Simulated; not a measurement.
# GaP: Ta on a Ga site

Aim: put Ta on a Ga site into a supercell of GaP, relax it, and see where its spin, its levels and any extra charge sit.

Program: an electronic-structure code. Level of theory: DFT PBE, scalar-relativistic, plane waves, PAW. These are calculated values, not measurements.

## 1. The starting structure

It takes space group F-43m (No. 216, cubic). The conventional cell has a = 5.451 Å, b = 5.451 Å, c = 5.451 Å, α = 90.00°, β = 90.00°, γ = 90.00°. Ga (site symmetry -43m) is surrounded by 4 P at 2.36 Å. P (site symmetry -43m) is surrounded by 4 Ga at 2.36 Å.

Structure file:

```cif
data_structure
_symmetry_space_group_name_H-M 'F-43m'
_symmetry_Int_Tables_number 216
_cell_length_a 5.4505
_cell_length_b 5.4505
_cell_length_c 5.4505
_cell_angle_alpha 90.000
_cell_angle_beta 90.000
_cell_angle_gamma 90.000
_cell_volume 161.92
loop_
_atom_site_label
_atom_site_type_symbol
_atom_site_symmetry_multiplicity
_atom_site_Wyckoff_symbol
_atom_site_fract_x
_atom_site_fract_y
_atom_site_fract_z
_atom_site_occupancy
Ga1 Ga 4 a 0.00000 0.00000 0.00000 1
P1 P 4 c 0.25000 0.75000 0.75000 1
```

The runs take a perfect supercell of 54 atoms; the defect goes to fractional position (0.000, 0.000, 0.000).

## 2. The perfect supercell

Input file input.yaml:

```yaml
crystal:
  lattice:
    - [0.0, 8.17575, 8.17575]
    - [8.17575, 0.0, 8.17575]
    - [8.17575, 8.17575, 0.0]
  atoms:
    - { symbol: Ga, position: [0.0, 0.0, 0.0] }
    - { symbol: Ga, position: [0.0, 0.0, 0.333333] }
    - { symbol: Ga, position: [0.0, 0.0, 0.666667] }
    - { symbol: Ga, position: [0.0, 0.333333, 0.0] }
    - { symbol: Ga, position: [0.0, 0.333333, 0.333333] }
    - { symbol: Ga, position: [0.0, 0.333333, 0.666667] }
    - { symbol: Ga, position: [0.0, 0.666667, 0.0] }
    - { symbol: Ga, position: [0.0, 0.666667, 0.333333] }
    - { symbol: Ga, position: [0.0, 0.666667, 0.666667] }
    - { symbol: Ga, position: [0.333333, 0.0, 0.0] }
    - { symbol: Ga, position: [0.333333, 0.0, 0.333333] }
    - { symbol: Ga, position: [0.333333, 0.0, 0.666667] }
    - { symbol: Ga, position: [0.333333, 0.333333, 0.0] }
    - { symbol: Ga, position: [0.333333, 0.333333, 0.333333] }
    - { symbol: Ga, position: [0.333333, 0.333333, 0.666667] }
    - { symbol: Ga, position: [0.333333, 0.666667, 0.0] }
    - { symbol: Ga, position: [0.333333, 0.666667, 0.333333] }
    - { symbol: Ga, position: [0.333333, 0.666667, 0.666667] }
    - { symbol: Ga, position: [0.666667, 0.0, 0.0] }
    - { symbol: Ga, position: [0.666667, 0.0, 0.333333] }
    - { symbol: Ga, position: [0.666667, 0.0, 0.666667] }
    - { symbol: Ga, position: [0.666667, 0.333333, 0.0] }
    - { symbol: Ga, position: [0.666667, 0.333333, 0.333333] }
    - { symbol: Ga, position: [0.666667, 0.333333, 0.666667] }
    - { symbol: Ga, position: [0.666667, 0.666667, 0.0] }
    - { symbol: Ga, position: [0.666667, 0.666667, 0.333333] }
    - { symbol: Ga, position: [0.666667, 0.666667, 0.666667] }
    - { symbol: P, position: [0.083333, 0.083333, 0.083333] }
    - { symbol: P, position: [0.083333, 0.083333, 0.416667] }
    - { symbol: P, position: [0.083333, 0.083333, 0.75] }
    - { symbol: P, position: [0.083333, 0.416667, 0.083333] }
    - { symbol: P, position: [0.083333, 0.416667, 0.416667] }
    - { symbol: P, position: [0.083333, 0.416667, 0.75] }
    - { symbol: P, position: [0.083333, 0.75, 0.083333] }
    - { symbol: P, position: [0.083333, 0.75, 0.416667] }
    - { symbol: P, position: [0.083333, 0.75, 0.75] }
    - { symbol: P, position: [0.416667, 0.083333, 0.083333] }
    - { symbol: P, position: [0.416667, 0.083333, 0.416667] }
    - { symbol: P, position: [0.416667, 0.083333, 0.75] }
    - { symbol: P, position: [0.416667, 0.416667, 0.083333] }
    - { symbol: P, position: [0.416667, 0.416667, 0.416667] }
    - { symbol: P, position: [0.416667, 0.416667, 0.75] }
    - { symbol: P, position: [0.416667, 0.75, 0.083333] }
    - { symbol: P, position: [0.416667, 0.75, 0.416667] }
    - { symbol: P, position: [0.416667, 0.75, 0.75] }
    - { symbol: P, position: [0.75, 0.083333, 0.083333] }
    - { symbol: P, position: [0.75, 0.083333, 0.416667] }
    - { symbol: P, position: [0.75, 0.083333, 0.75] }
    - { symbol: P, position: [0.75, 0.416667, 0.083333] }
    - { symbol: P, position: [0.75, 0.416667, 0.416667] }
    - { symbol: P, position: [0.75, 0.416667, 0.75] }
    - { symbol: P, position: [0.75, 0.75, 0.083333] }
    - { symbol: P, position: [0.75, 0.75, 0.416667] }
    - { symbol: P, position: [0.75, 0.75, 0.75] }
basis:
  ecutwfc: 420
  fft_grid_basis: typed
kpoints:
  mp_grid: { grid: [1, 1, 1] }
hamiltonian:
  xc: pbe
  pseudopotentials: { kind: paw }
scf:
  occupations: { method: gaussian, width: 0.05 }
output:
  forces: true
  stress: false
  eigenvalues: true
  bader: false
  write_density: true
  volumetric_format: npy
```

On the command line:

```sh
> dft run input.yaml --threads 8 --pin off --max-ram 16384MiB --backend cpu --events-out ev --progress --plain --runs-dir out
```

Standard output (excerpt; [...] marks lines left out):

```text
Warning: the atoms were moved onto the symmetric positions of the space group found under crystal.symmetry.tolerance 1.0e-5 (fractional; no operation is sought that the atoms, as they stand in a round, miss by more than twice it, and no atom is moved by as much as it), and the run uses [...]
Warning: RAYON_NUM_THREADS=8 ignored (pool sized by the plan → 8); use --threads N
[...]
Pseudopotentials: kind: paw
Pseudopotential: Ga, paw, valence charge 13, recommended cutoff 420 eV (normal), Ga.paw
Pseudopotential: P, paw, valence charge 5, recommended cutoff 420 eV (normal), P.paw
Functional definition: PBE
[...]
Crystal: 54 atoms, lattice volume = 1092.981 Å³
Basis set: ecut = 420 eV, 21331 PW (Γ), exchange–correlation on 160×160×160 points (8 copies of the dense FFT grid, shifted against one another)
[...]
k-points: 1
[...]
SCF iter   1: F=—  HF=-122554.375161 eV  |F-HF|=—  |Δ(HF+E_count)|=         —  Δρ=4.86e-3  dr2=3.73e-1  ethr=1.77e-3  ⟨swp⟩=9.0  Hψ=1367  notcnv=0
[...]
SCF iter   8: F=-122554.278903 eV  HF=-122554.278903 eV  |F-HF|=1.01e-8  |Δ(HF+E_count)|=   3.11e-7  Δρ=5.12e-7  dr2=1.90e-9  ethr=1.03e-11  ⟨swp⟩=2.0  Hψ=792  notcnv=0
[...]
SCF converged after 8 iterations
Free energy (F): -122554.278903 eV
[...]
E sigma→0 (E₀):  -122554.278903 eV
Fermi energy:    8.056502 eV
[...]
--- Forces (eV/Å), atoms counted from 1 ---
  atom   1  Ga     0.00000000     0.00000000     0.00000000
  atom   2  Ga     0.00000000    -0.00000000     0.00000000
  atom   3  Ga     0.00000000     0.00000000     0.00000000
  atom   4  Ga     0.00000000    -0.00000000     0.00000000
  atom   5  Ga     0.00000000    -0.00000000     0.00000000
  atom   6  Ga     0.00000000     0.00000000     0.00000000
  atom   7  Ga     0.00000000    -0.00000000     0.00000000
  atom   8  Ga     0.00000000    -0.00000000     0.00000000
[...]
--- Band table (eV) ---
[...]
```

Wall time 1.8 s (8 threads of AMD EPYC 9R45 (Zen 5), shared host); peak memory 1.4 GiB.

## 3. Relaxing the defect cell

Atoms within 3.2 Å of the site are nudged at random by about 0.03 Å and given small starting moments, so that symmetry and spin can break.

Edit input.yaml of step 2 so:

```diff
@@ -6,3 +6,3 @@
   atoms:
-    - { symbol: Ga, position: [0.0, 0.0, 0.0] }
+    - { symbol: Ta, position: [0.000448101, -0.0028453132, 0.0034907196], spin: 0.5 }
     - { symbol: Ga, position: [0.0, 0.0, 0.333333] }
@@ -33,5 +33,5 @@
     - { symbol: Ga, position: [0.666667, 0.666667, 0.666667] }
-    - { symbol: P, position: [0.083333, 0.083333, 0.083333] }
+    - { symbol: P, position: [0.0811450029, 0.0825396216, 0.0850705972], spin: 0.5 }
     - { symbol: P, position: [0.083333, 0.083333, 0.416667] }
-    - { symbol: P, position: [0.083333, 0.083333, 0.75] }
+    - { symbol: P, position: [0.0856001806, 0.0838936854, 0.7485591572], spin: 0.5 }
     - { symbol: P, position: [0.083333, 0.416667, 0.083333] }
@@ -39,3 +39,3 @@
     - { symbol: P, position: [0.083333, 0.416667, 0.75] }
-    - { symbol: P, position: [0.083333, 0.75, 0.083333] }
+    - { symbol: P, position: [0.0871561638, 0.7481094376, 0.0751717986], spin: 0.5 }
     - { symbol: P, position: [0.083333, 0.75, 0.416667] }
@@ -51,3 +51,3 @@
     - { symbol: P, position: [0.416667, 0.75, 0.75] }
-    - { symbol: P, position: [0.75, 0.083333, 0.083333] }
+    - { symbol: P, position: [0.7450660764, 0.0883447705, 0.086798474], spin: 0.5 }
     - { symbol: P, position: [0.75, 0.083333, 0.416667] }
@@ -60,2 +60,4 @@
     - { symbol: P, position: [0.75, 0.75, 0.75] }
+magnetization:
+  spin_polarized: true
 basis:
@@ -73,5 +75,10 @@
   stress: false
-  eigenvalues: true
+  eigenvalues: false
   bader: false
-  write_density: true
+  write_density: false
   volumetric_format: npy
+  populations: true
+relax:
+  adjacent_minimum: "off"
+  max_steps: 25
+  f_tol: 0.05
```

On the command line:

```sh
> dft run input.yaml --threads 8 --pin off --max-ram 16384MiB --backend cpu --events-out ev --progress --plain --runs-dir out
```

Standard output (excerpt; [...] marks lines left out):

```text
settings of this run that can trade accuracy for cost: output.eigenvalues: false. Do not mix this run's numbers with those of runs without the same settings; the input reference describes each key
Warning: RAYON_NUM_THREADS=8 ignored (pool sized by the plan → 8); use --threads N
[...]
Pseudopotentials: kind: paw
Pseudopotential: Ta, paw, valence charge 13, recommended cutoff 420 eV (normal), Ta.paw
[...]
    45      P      5.0551    -0.0380
    46      P      5.0429     0.0121
    47      P      5.0430     0.0121
    48      P      5.0428     0.0122
    49      P      5.0472     0.0000
    50      P      5.0430     0.0121
    51      P      5.0430     0.0121
    52      P      5.0431     0.0121
    53      P      5.0471    -0.0012
  spilling = 0.002852 (of n_electrons = 486.000000)
settings of this run that can trade accuracy for cost: output.eigenvalues: false. Do not mix this run's numbers with those of runs without the same settings; the input reference describes each key
```

It took 11 s on 8 threads of AMD EPYC 9R45 (Zen 5), shared host; peak memory 2.2 GiB.

```
step  energy from step 1 (eV)  largest force component (eV/Å)
   1                    0.000                           0.996
   2                   -0.117                           0.309
   3                   -0.130                           0.011
   4                   -0.130                           0.010
```

(Continued in part 2 of 4.)
